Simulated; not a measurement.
# CoMo (P-6m2): settings compared

One crystal, CoMo, is run at these levels: r2SCAN0, r2SCANh, r2SCAN50; tasks: single point.

Program: an electronic-structure code. These are calculated values, not measurements. Logs are shortened: lines on timing, memory, paths and dates and some standing lists are left out, and cuts for length are marked.

### Step 1. The crystal as given

Symmetry: P-6m2, No. 187, hexagonal system. Conventional cell: a = 2.695 Å, b = 2.695 Å, c = 4.184 Å, α = 90.00°, β = 90.00°, γ = 120.00°. Around Mo (site symmetry -6m2) lie 6 Co at 2.61 Å and 6 Mo at 2.69 Å. Co (site symmetry -6m2) has 6 Mo at 2.61 Å and 6 Co at 2.69 Å as nearest neighbours.

The cell comes from a database or a generator and needn't be the stable form of this composition.

### Step 2. Single point, r2SCAN0, collinear spin, ferromagnetic start

input.yaml

```yaml
crystal:
  lattice:
    - [2.6949279053, 0.0, 0.0]
    - [-1.3474639526, 2.3338760273, 0.0]
    - [0.0, 0.0, 4.183618]
  atoms:
    - { symbol: Mo, position: [0.3333333333, 0.6666666667, 0.0], spin: 1.0 }
    - { symbol: Co, position: [0.6666666667, 0.3333333333, 0.5], spin: 2.0 }
hamiltonian:
  xc: r2scan0
  pseudopotentials: { kind: paw }
magnetization:
  spin_polarized: true
kpoints:
  mp_grid: { grid: [6, 6, 4] }
scf:
  occupations: { method: fermi_dirac, width: 0.05 }
output:
  forces: true
  stress: true
  eigenvalues: true
  write_density: true
  write_potential: true
  elf: true
  volumetric_format: npy
```

Potentials or basis: built-in PAW.

On the command line:

```
$ dft run input.yaml --threads 2 --pin off --max-ram 5632MiB --backend cpu --events-out ev --progress --plain --runs-dir out
```

The program printed:

```text
Warning: output.stress: scf.convergence.dr2_threshold = 1e-7 eV (the SCF's general default) is looser than the 2e-10 eV advised for a printed stress (1e-10 eV for each atom of the cell: 2). What an SCF threshold leaves in a stress goes as its square root, and in the free energy as the threshold itself, and one threshold admits the most on a small cell: of the crystals measured, under no hybrid functional and no lock of the moments, on runs that ended without the residual-converged pass, on stresses that held no estimate of that error, the worst erred by over 100 MPa in a component at 1e-7 eV an atom and by under 5 at 1e-10. Set scf.convergence.dr2_threshold to 2e-10 eV or tighter. The threshold is an SCF's pass mark: one that does not reach it within its budget of iterations ends unconverged, or closes short of it on a stop that the run arms, and scf.convergence.dr2_threshold's page says what that costs each kind of run
Warning: output.stress: scf.exx.energy_threshold = 1e-6 eV is looser than the 2e-8 eV advised for a stress under a hybrid functional (1e-8 eV for each atom of the cell: 2). Every SCF of the exchange loop can meet its threshold on dr2 while the loop round them stops early: no threshold on dr2 bounds what that leaves in the stress. Set scf.exx.energy_threshold to 2e-8 eV or tighter. The threshold is the loop's pass mark: a loop that does not reach it within its budget of cycles ends unconverged, and scf.exx.energy_threshold's page has the law
Warning: RAYON_NUM_THREADS=2 ignored (pool sized by the plan → 2); use --threads N
Engine: dft, aarch64-unknown-linux-gnu
Pseudopotentials: kind: paw
Pseudopotential: Mo, paw, valence charge 14, recommended cutoff 500 eV (meta_gga), Mo.paw
Pseudopotential: Co, paw, valence charge 17, recommended cutoff 500 eV (meta_gga), Co.paw
Functional definition: r2SCAN0
  parameter a = 0.25
  parameter k0 = 0.174
  parameter k1 = 0.065
  parameter a1 = 4.9479
  exchange = (1 - a)*r2scan_x(k0 = k0, k1 = k1, a1 = a1) + a*exact_x
  correlation = r2scan_c
Crystal: 2 atoms, lattice volume = 26.313 Å³
Basis set: ecut = 500 eV, 651 PW (Γ), exchange–correlation on 80×80×128 points (64 copies of the dense FFT grid, shifted against one another)
Bands: 21, of which v1, the nominal top of the filled ones, is band 16 counted from 1 (15 counted from 0)
Symmetry: 12 space group operations
Space group: P-6m2 (ITA 187), of the structure as read, at distance tolerance 3.0e-5 Å
Magnetic group: BNS 187.209 (UNI 1439), of the structure as read, at distance tolerance 3.0e-5 Å
k-points: 21 of 144 (time reversal used)
Non-local potential: Mo, projectors of the file, l = 0: 3, l = 1: 2, l = 2: 2, l = 3: 1
Non-local potential: Co, projectors of the file, l = 0: 3, l = 1: 2, l = 2: 3, l = 3: 1
PAW form: soft (Blöchl's): semilocal exchange-correlation on the pseudo side does not see the compensation charge
PAW frozen core: Mo, regenerated for the run's functional, and the local potential with it (the file was generated under x = pbe(κ = 0.804, μ = 0.2195149727645171), c = pbe(β = 0.06672455060314922))
PAW frozen core: Co, regenerated for the run's functional, and the local potential with it (the file was generated under x = pbe(κ = 0.804, μ = 0.2195149727645171), c = pbe(β = 0.06672455060314922))
PAW one-centre angular grid: Mo, 590 points (default); XC on 160 Gauss nodes
PAW one-centre angular grid: Co, 590 points (default); XC on 160 Gauss nodes
Initial density: superposition of atomic densities (chi_scale 0.1, normalization cell)
Starting moments: Σ|m| = 3 μB on 2 of 2 sites
Initial wavefunctions: pseudopotential atomic-orbital guess
Functional: x = r2scan, c = r2scan; τ floored in thin density (d = 2e-4 eV/Å³), warm-up for x = 0.75 r2scan + 0.25 exact, c = r2scan; τ floored in thin density (d = 2e-4 eV/Å³)
iter 1 solved again at ethr=8.02e-2 eV; its pass at ethr=1.00e-1 eV (dr2=2.49e1 eV) is discarded
SCF iter   1: F=—  HF=-10100.156969 eV  |F-HF|=—  |Δ(HF+E_count)|=         —  Δρ=2.13e-1 (↑1.01e-1 ↓2.13e-1)  dr2=2.50e1  dr2_τ=2.81e-1  dr2_m=2.56e0  M=1.046 μB ∫|m|=1.067 μB  β_m=0.30  ethr=8.02e-2  ⟨swp⟩=2.0  Hψ=4176  notcnv=0
preconditioner: auto → none  [metal: Δε(μ)=0.047 eV  Ē_g=7.974 eV  σ=0.050 eV  W_gap=0.23  n_scr=8 (ndim 8)  ℏωp=28.0 eV  f_vac=0.000  D(μ)=1.44/eV (n_scr^D=22)  sad-step TF]
SCF iter   2: F=—  HF=-10098.901276 eV  |F-HF|=—  |Δ(HF+E_count)|=    1.26e0  Δρ=1.05e-1 (↑1.05e-1 ↓9.77e-2)  dr2=5.54e0  dr2_τ=1.11e-1  dr2_m=2.26e-1  M=1.643 μB ∫|m|=1.667 μB  β_m=0.30  ethr=8.02e-2  ⟨swp⟩=2.0  Hψ=1764  notcnv=0
iter 3 solved again at ethr=1.02e-3 eV; its pass at ethr=1.79e-2 eV (dr2=3.16e-1 eV) is discarded
SCF iter   3: F=—  HF=-10098.218016 eV  |F-HF|=—  |Δ(HF+E_count)|=   6.83e-1  Δρ=3.29e-2 (↑3.29e-2 ↓2.59e-2)  dr2=3.06e-1  dr2_τ=5.47e-2  dr2_m=1.38e-1  M=1.492 μB ∫|m|=1.535 μB  β_m=0.30  ethr=1.02e-3  ⟨swp⟩=2.9  Hψ=3712  notcnv=0  defer=3
SCF iter   4: F=—  HF=-10098.285132 eV  |F-HF|=—  |Δ(HF+E_count)|=   6.71e-2  Δρ=2.27e-2 (↑1.74e-2 ↓2.27e-2)  dr2=1.25e-1  dr2_τ=7.19e-3  dr2_m=6.76e-2  M=1.508 μB ∫|m|=1.568 μB  β_m=0.30  ethr=9.87e-4  ⟨swp⟩=3.4  Hψ=2215  notcnv=0  defer=4
SCF iter   5: F=—  HF=-10098.337042 eV  |F-HF|=—  |Δ(HF+E_count)|=   5.19e-2  Δρ=1.72e-2 (↑1.68e-2 ↓1.72e-2)  dr2=1.23e-1  dr2_τ=2.68e-3  dr2_m=5.02e-2  M=1.377 μB ∫|m|=1.470 μB  β_m=0.30  ethr=4.03e-4  ⟨swp⟩=3.1  Hψ=1895  notcnv=0  defer=1
SCF iter   6: F=—  HF=-10098.349064 eV  |F-HF|=—  |Δ(HF+E_count)|=   1.20e-2  Δρ=1.20e-2 (↑1.07e-2 ↓1.20e-2)  dr2=9.58e-3  dr2_τ=1.54e-3  dr2_m=2.85e-2  M=1.364 μB ∫|m|=1.479 μB  β_m=0.30  ethr=3.97e-4  ⟨swp⟩=2.1  Hψ=1769  notcnv=0
SCF iter   7: F=—  HF=-10098.363908 eV  |F-HF|=—  |Δ(HF+E_count)|=   1.48e-2  Δρ=8.96e-3 (↑8.69e-3 ↓8.96e-3)  dr2=1.76e-4  dr2_τ=3.99e-4  dr2_m=1.88e-2  M=1.317 μB ∫|m|=1.460 μB  β_m=0.30  ethr=3.09e-5  ⟨swp⟩=2.5  Hψ=1805  notcnv=0  defer=1
SCF iter   8: F=—  HF=-10098.372953 eV  |F-HF|=—  |Δ(HF+E_count)|=   9.04e-3  Δρ=7.31e-3 (↑7.07e-3 ↓7.31e-3)  dr2=3.75e-4  dr2_τ=2.22e-4  dr2_m=1.24e-2  M=1.283 μB ∫|m|=1.451 μB  β_m=0.30  ethr=5.69e-7  ⟨swp⟩=4.0  Hψ=2375  notcnv=0
Mixer restart at iter 8: flushing history
spin-set hold released at iteration 8 (site moments contracting): the magnetisation degrees of freedom join the quasi-Newton model from the next iteration; the mixer history was flushed
SCF iter   9: F=—  HF=-10098.379351 eV  |F-HF|=—  |Δ(HF+E_count)|=   6.40e-3  Δρ=6.20e-3 (↑6.20e-3 ↓5.69e-3)  dr2=2.92e-3  dr2_τ=1.36e-4  dr2_m=7.84e-3  M=1.254 μB ∫|m|=1.447 μB  β_m=0.65  ethr=5.69e-7  ⟨swp⟩=4.0  Hψ=2079  notcnv=0
SCF iter  10: F=—  HF=-10098.399040 eV  |F-HF|=—  |Δ(HF+E_count)|=   1.97e-2  Δρ=1.79e-2 (↑9.27e-3 ↓1.79e-2)  dr2=1.91e-1  dr2_τ=1.08e-3  dr2_m=6.92e-3  M=1.233 μB ∫|m|=1.502 μB  β_m=0.20  ethr=5.69e-7  ⟨swp⟩=4.7  Hψ=3087  notcnv=0  recentre
SCF iter  11: F=—  HF=-10098.386909 eV  |F-HF|=—  |Δ(HF+E_count)|=   1.21e-2  Δρ=3.54e-3 (↑3.38e-3 ↓3.54e-3)  dr2=5.16e-5  dr2_τ=2.21e-5  dr2_m=2.87e-3  M=1.217 μB ∫|m|=1.466 μB  β_m=0.73  ethr=5.69e-7  ⟨swp⟩=4.5  Hψ=2949  notcnv=0
SCF iter  12: F=—  HF=-10098.392311 eV  |F-HF|=—  |Δ(HF+E_count)|=   5.40e-3  Δρ=2.38e-3 (↑5.36e-4 ↓2.38e-3)  dr2=2.18e-3  dr2_τ=2.44e-5  dr2_m=2.10e-4  M=1.173 μB ∫|m|=1.529 μB  β_m=0.87  ethr=1.66e-7  ⟨swp⟩=4.6  Hψ=2825  notcnv=0
[... 198 lines left out ...]
SCF iter  12: F=-10093.903102 eV  HF=-10093.903102 eV  |F-HF|=2.06e-7  |Δ(HF+E_count)|=   3.52e-7  Δρ=2.85e-5 (↑4.33e-6 ↓2.85e-5)  dr2=2.53e-7  dr2_τ=4.08e-9  dr2_m=4.68e-8  M=1.474 μB ∫|m|=2.621 μB  ethr=1.61e-9  ⟨swp⟩=3.5  Hψ=1865  notcnv=0
SCF 15 stopped early in 12 iterations: F = -10093.903102 eV  dr2 = 2.53e-7
hybrid outer 1: dexx = +1.493e-3 eV, tail = 1.02e-6 eV
Frozen-core exchange: fock
SCF iter   1: F=—  HF=-10093.903107 eV  |F-HF|=—  |Δ(HF+E_count)|=         —  Δρ=1.70e-5 (↑4.51e-6 ↓1.70e-5)  dr2=8.60e-8  dr2_τ=1.34e-9  dr2_m=2.16e-8  M=1.474 μB ∫|m|=2.621 μB  β_m=0.30  ethr=1.65e-8  ⟨swp⟩=3.0  Hψ=1870  notcnv=0
preconditioner: auto → none  [insulator: Δε(μ)=0.452 eV  Ē_g=9.688 eV  σ=0.050 eV  W_gap=0.98  n_scr=8 (ndim 8)  ℏωp=28.0 eV  f_vac=0.000  D(μ)=0.05/eV (n_scr^D=0)]
SCF iter   2: F=—  HF=-10093.903107 eV  |F-HF|=—  |Δ(HF+E_count)|=   3.45e-8  Δρ=1.45e-5 (↑1.45e-5 ↓8.94e-6)  dr2=1.22e-7  dr2_τ=1.46e-9  dr2_m=4.21e-9  M=1.474 μB ∫|m|=2.621 μB  β_m=0.30  ethr=2.62e-10  ⟨swp⟩=3.5  Hψ=1977  notcnv=0
iter 3 solved again at ethr=2.27e-11 eV; its pass at ethr=2.62e-10 eV (dr2=7.05e-9 eV) is discarded
SCF iter   3: F=—  HF=-10093.903107 eV  |F-HF|=—  |Δ(HF+E_count)|=   7.48e-9  Δρ=7.54e-6 (↑7.54e-6 ↓4.29e-6)  dr2=6.22e-9  dr2_τ=3.19e-10  dr2_m=6.56e-9  M=1.474 μB ∫|m|=2.621 μB  β_m=0.53  ethr=2.27e-11  ⟨swp⟩=2.9  Hψ=3174  notcnv=0
eigensolver tolerance schedule: the retry pair's looser diagonalisation over-reported the residual by 0.20 of it (diagonalisation noise at 0.22 of the residual, at the tolerance the schedule requests for it); recorded, not acted on — ethr = c·dr2/N_el stays at c = 1.0e-1
SCF iter   4: F=—  HF=-10093.903107 eV  |F-HF|=—  |Δ(HF+E_count)|=   1.79e-8  Δρ=1.46e-5 (↑3.72e-6 ↓1.46e-5)  dr2=8.48e-8  dr2_τ=5.88e-10  dr2_m=7.71e-9  M=1.474 μB ∫|m|=2.621 μB  β_m=0.67  ethr=1.89e-11  ⟨swp⟩=4.0  Hψ=2263  notcnv=0  recentre
SCF iter   5: F=-10093.903107 eV  HF=-10093.903107 eV  |F-HF|=4.18e-9  |Δ(HF+E_count)|=   1.05e-8  Δρ=3.45e-6 (↑3.45e-6 ↓1.73e-6)  dr2=4.11e-9  dr2_τ=5.52e-11  dr2_m=2.56e-10  M=1.474 μB ∫|m|=2.621 μB  ethr=1.89e-11  ⟨swp⟩=4.0  Hψ=2262  notcnv=0
SCF 16 converged in 5 iterations: F = -10093.903107 eV  dr2 = 4.11e-9
  Residual-converged pass: ⟨swp⟩=2.0  Hψ=1162  notcnv=0  max |occ|·‖R‖ = 2.4e-6 eV (tolerance 2.4e-6 eV)  dr2=4.11e-9  dr2_τ=5.51e-11  dr2_m=2.56e-10  dr2_onsite=1.31e-9  max |Δocc| = 1.0e-13
hybrid outer 2: dexx = +4.858e-8 eV, tail = 1.17e-8 eV, Δε = 1.02e-3 eV (about 1.56e-4 eV left of the loop's levels)
this state was not tested for a lower state beside it, because the functional holds exact exchange (a hybrid, or Hartree-Fock), whose exchange loop this test does not read (fock_operator); the stability check (scf.self_checks: high) cannot read this state: a pseudopotential is PAW: the check reads norm-conserving sets alone
hybrid SCF converged: 2 outer / 17 inner (+0 warm-up), last move |dexx| = 4.86e-8 eV, tail = 1.17e-8 eV
Magnetization: 1.4741 μB (16.2370 up, 14.7630 down)
Absolute magnetization: 2.6224 μB (∫|ρ↑−ρ↓|, with the PAW one-centre terms)
Spin contamination: 0.5152 ħ² per cell (⟨S²⟩ above its minimum at these occupations)
Per-site moments (μB) at R_I (Å): [(-0.2542121983717452, 1.0753949918523074), (2.020977505093624, 1.0753949918523074)]
Free energy (F): -10093.903107 eV
Frozen-core exchange: fock
Harris-Foulkes:  -10093.903107 eV  (|F-HF|=4.18e-9)
Internal energy: -10093.902426 eV  (E = F + TS)
E sigma→0 (E₀):  -10093.902767 eV
Entropy (-TS):   -0.000681 eV (-0.340 meV/atom)
Fermi energy:    20.324918 eV
--- Per-component energies (eV) ---
  E_band       = -405.484076
  E_kinetic    = 895.691371
  E_local      = -3824.182314  (includes V_loc(G=0)·N_el)
  E_nonlocal   = 602.175397
  E_hartree    = 1557.491478
  E_xc         = -259.790770
  E_vxc        = -370.054483  (∫ρ·V_xc dr)
  E_exx        = -139.087520  (= α·E_x^exact, valence–valence)
  E_paw        = -4677.779127  (= ΣΔE_a)
  E_vpaw       = -567.781715  (= ΣTr[D̂ρ^β])
  E_aug_tail   = 0.000038  (compensation charges beyond the density's cutoff)
  E_vtau       = 21.864207  (kinetic-family band-sum trace: ∫τ·v_τ [+ j·A + Jᵃ·Aᵃ] dr)
  E_ewald      = -4247.438106
  E_core_change = -0.982875  (= ΣΔE_core)
  E_smearing   = -0.000681  (= −TS)
  E_closure    = -0.000000  (closes the sum)
  Σ components = -10093.903107   (vs F -10093.903107, Δ=0.00e0)
--- Forces (eV/Å), atoms counted from 1 ---
  atom   1  Mo     0.00000000     0.00000000     0.00000000
  atom   2  Co    -0.00000000    -0.00000000     0.00000000
  max |Σ_I F_I| component: 1.39e-17 eV/Å
--- Stress (GPa, compression-positive) ---
        1.997891       0.000000       0.000000
        0.000000       1.997891       0.000000
        0.000000       0.000000      16.673442
  P = ⅓ Tr σ = 6.8897 GPa (68.897 kbar)
--- Band table (eV; the first three rows and the last of 42) ---
  k-point 0 ↑: bands = ["-86.0259", "-46.7814", "-46.7814", "-46.5973", "-46.5605", "-18.7989", "-17.7227", "-17.7227", "10.3567", "12.3961", "14.1018", "14.1018", "15.5183", "15.5183", "15.9114", "19.2279", "19.2279", "21.3295", "24.1276", "24.1276", "31.5315"]
  k-point 1 ↑: bands = ["-86.0259", "-46.7813", "-46.7813", "-46.7110", "-46.4446", "-18.8160", "-17.7233", "-17.7233", "11.1428", "12.5910", "14.0612", "14.0612", "15.4682", "15.4682", "15.4755", "19.1583", "19.4159", "19.4159", "24.1110", "24.1110", "33.3191"]
  k-point 2 ↑: bands = ["-86.0258", "-46.7812", "-46.7812", "-46.7643", "-46.3894", "-18.8335", "-17.7240", "-17.7240", "12.2596", "13.1815", "14.0269", "14.0269", "14.3150", "15.4078", "15.4078", "17.6266", "19.6224", "19.6224", "24.0769", "24.0769", "34.5777"]
  k-point 20 ↓: bands = ["-82.1576", "-46.5107", "-42.6995", "-42.6753", "-42.6677", "-19.3002", "-19.2811", "-18.7979", "15.4245", "15.4989", "15.5243", "15.9367", "17.3574", "18.1602", "19.1183", "21.6997", "23.2688", "24.7756", "27.0807", "30.1638", "31.3632"]
```

Run time: 3.2 min. Hardware: 2 threads of Arm Neoverse V1, shared host; peak memory 1.1 GiB.

Results:

```yaml
Free_energy: -10093.9031 eV
Pressure: 6.9 GPa
Band_gap_on_the_k_mesh: none (metal or under the smearing width)
Net_moment: 1.47 μB per cell
Absolute_moment: 2.62 μB per cell
Site_moments: Mo -0.25; Co +2.02 μB
```

Caveat: the k mesh is coarse (spacing up to 0.45 Å⁻¹), so the values aren't converged, least of all with exact exchange; the magnetic or orbital state may not be the lowest; the pressure holds a Pulay correction of +0.3 GPa for the finite cutoff; the PAW data sets come from PBE, with cores solved anew for the run's functional, which leaves a small shift of forces and pressure; the starting moments weren't kept; the thresholds are loose for stress.

### Step 3. Single point, r2SCANh, collinear spin, ferromagnetic start

input.yaml: that of step 2 with these lines changed.

```diff
@@ -9,3 +9,3 @@
 hamiltonian:
-  xc: r2scan0
+  xc: r2scanh
   pseudopotentials: { kind: paw }
@@ -21,5 +21 @@
   eigenvalues: true
-  write_density: true
-  write_potential: true
-  elf: true
-  volumetric_format: npy
```

Potentials or basis: built-in PAW.

On the command line:

```
$ dft run input.yaml --threads 2 --pin off --max-ram 5632MiB --backend cpu --events-out ev --progress --plain --runs-dir out
```

It took 93 s on 2 threads of Arm Neoverse V1, shared host; peak memory 1.1 GiB.

It converged, with:

```yaml
Free_energy: -10096.4652 eV
Pressure: 2.5 GPa
Band_gap_on_the_k_mesh: none (metal or under the smearing width)
Net_moment: 1.51 μB per cell
Absolute_moment: 2.08 μB per cell
Site_moments: Mo -0.08; Co +1.76 μB
```

Stress tensor (GPa, compression positive):
```
-1.61  0.00  0.00
 0.00 -1.61  0.00
 0.00  0.00 10.76
```

Levels at points of the mesh, in eV from the Fermi level:
Spin up:
```csv
k point,band 12,band 13,band 14,band 15,band 16,band 17,band 18,band 19,band 20,band 21
"(0.00, 0.00, 0.00)",-4.18,-3.25,-3.08,-3.08,-0.98,-0.98,1.18,3.16,3.16,10.69
"(0.00, 0.00, -0.50)",-4.28,-4.28,-3.31,-3.31,-2.16,-0.46,-0.46,3.09,3.09,13.83
"(0.00, -0.50, 0.00)",-3.73,-3.43,-2.84,-2.54,-1.98,1.97,2.69,5.27,7.74,10.59
"(0.00, -0.50, -0.50)",-4.46,-3.18,-2.85,-2.24,1.40,1.66,1.88,4.00,5.29,9.08
```
Spin down:
```csv
k point,band 11,band 12,band 13,band 14,band 15,band 16,band 17,band 18,band 19,band 20
"(0.00, 0.00, 0.00)",-1.28,-1.28,-1.25,-1.25,-0.44,-0.44,0.17,0.86,3.14,3.14
"(0.00, 0.00, -0.50)",-2.23,-2.10,-2.10,-1.07,-1.07,-0.67,0.55,0.55,3.22,3.22
"(0.00, -0.50, 0.00)",-4.26,-2.34,-2.08,-1.64,0.55,1.63,3.05,4.08,5.31,7.78
"(0.00, -0.50, -0.50)",-3.65,-2.27,-1.31,0.30,1.05,1.75,1.84,3.16,4.34,5.33
```

Caveat: the k mesh is coarse (spacing up to 0.45 Å⁻¹), so the values aren't converged, least of all with exact exchange; the magnetic or orbital state may not be the lowest; the PAW data sets come from PBE, with cores solved anew for the run's functional, which leaves a small shift of forces and pressure; the thresholds are loose for stress.

### Step 4. Single point, r2SCAN50, collinear spin, ferromagnetic start

input.yaml: that of step 3 with these lines changed.

```diff
@@ -9,3 +9,3 @@
 hamiltonian:
-  xc: r2scanh
+  xc: r2scan50
   pseudopotentials: { kind: paw }
@@ -21 +21,5 @@
   eigenvalues: true
+  write_density: true
+  write_potential: true
+  elf: true
+  volumetric_format: npy
```

On the command line:

```
$ dft run input.yaml --threads 2 --pin off --max-ram 5632MiB --backend cpu --events-out ev --progress --plain --runs-dir out
```

It took 3.9 min on 2 threads of Arm Neoverse V1, shared host; peak memory 1.1 GiB.

It converged, with:

- Free energy: -10090.6924 eV
- Pressure: 22.7 GPa
- Band gap on the k mesh: none (metal or under the smearing width)
- Net moment: 1.99 μB per cell
- Absolute moment: 3.21 μB per cell
- Site moments: Mo -0.25; Co +2.55 μB

Stress tensor (GPa, compression positive):
```
14.88  0.00  0.00
 0.00 14.88  0.00
 0.00  0.00 38.34
```

Levels at points of the mesh, in eV from the Fermi level:
Spin up:
```
             k point  band 15  band 16  band 17  band 18  band 19  band 20
  (0.00, 0.00, 0.00)    -6.19    -1.17    -1.17    -0.78     4.95     4.95
 (0.00, 0.00, -0.50)    -8.38    -4.28    -0.89    -0.89     4.89     4.89
 (0.00, -0.50, 0.00)    -4.76    -4.41     1.10     4.12     7.51     9.12
(0.00, -0.50, -0.50)    -5.83     0.56     1.91     2.78     4.62     7.55
```
Spin down:
```csv
k point,band 13,band 14,band 15,band 16,band 17,band 18
"(0.00, 0.00, 0.00)",-2.66,-2.66,-1.10,2.91,2.91,3.39
"(0.00, 0.00, -0.50)",-3.57,-1.73,-1.73,1.64,1.64,2.53
"(0.00, -0.50, 0.00)",-4.82,-3.91,3.29,3.73,5.19,6.78
"(0.00, -0.50, -0.50)",-3.29,1.13,1.72,1.91,4.39,5.26
```

Caveat: the k mesh is coarse (spacing up to 0.45 Å⁻¹), so the values aren't converged, least of all with exact exchange; the magnetic or orbital state may not be the lowest; so large a pressure means that the cell lies far from this level's equilibrium, or that cutoff or potentials fall short; the pressure holds a Pulay correction of +0.7 GPa for the finite cutoff; the PAW data sets come from PBE, with cores solved anew for the run's functional, which leaves a small shift of forces and pressure; the thresholds are loose for stress.

### Step 5. Overview

| level | gap on the mesh (eV) | pressure (GPa) | moment (μB) |
| --- | --- | --- | --- |
| r2SCAN0 | none | 6.9 | 1.47 |
| r2SCANh | none | 2.5 | 1.51 |
| r2SCAN50 | none | 22.7 | 1.99 |

Alike in all rows: task single point; potentials or basis built-in PAW; spin collinear, ferromagnetic start; cell as given; k mesh 6 × 6 × 4; cutoff (eV) 500; smearing fermi-dirac 0.05 eV; the mesh is coarse, so values aren't converged.

Caveats: all runs use coarse meshes; the magnetic or orbital state may not be the lowest; the PAW data sets come from PBE, with cores solved anew for the run's functional, which leaves a small shift of forces and pressure; the thresholds are loose for stress; the starting moments weren't kept (some runs); so large a pressure means that the cell lies far from this level's equilibrium, or that cutoff or potentials fall short (some runs).

Absolute energies hang on the potentials; compare differences alone.
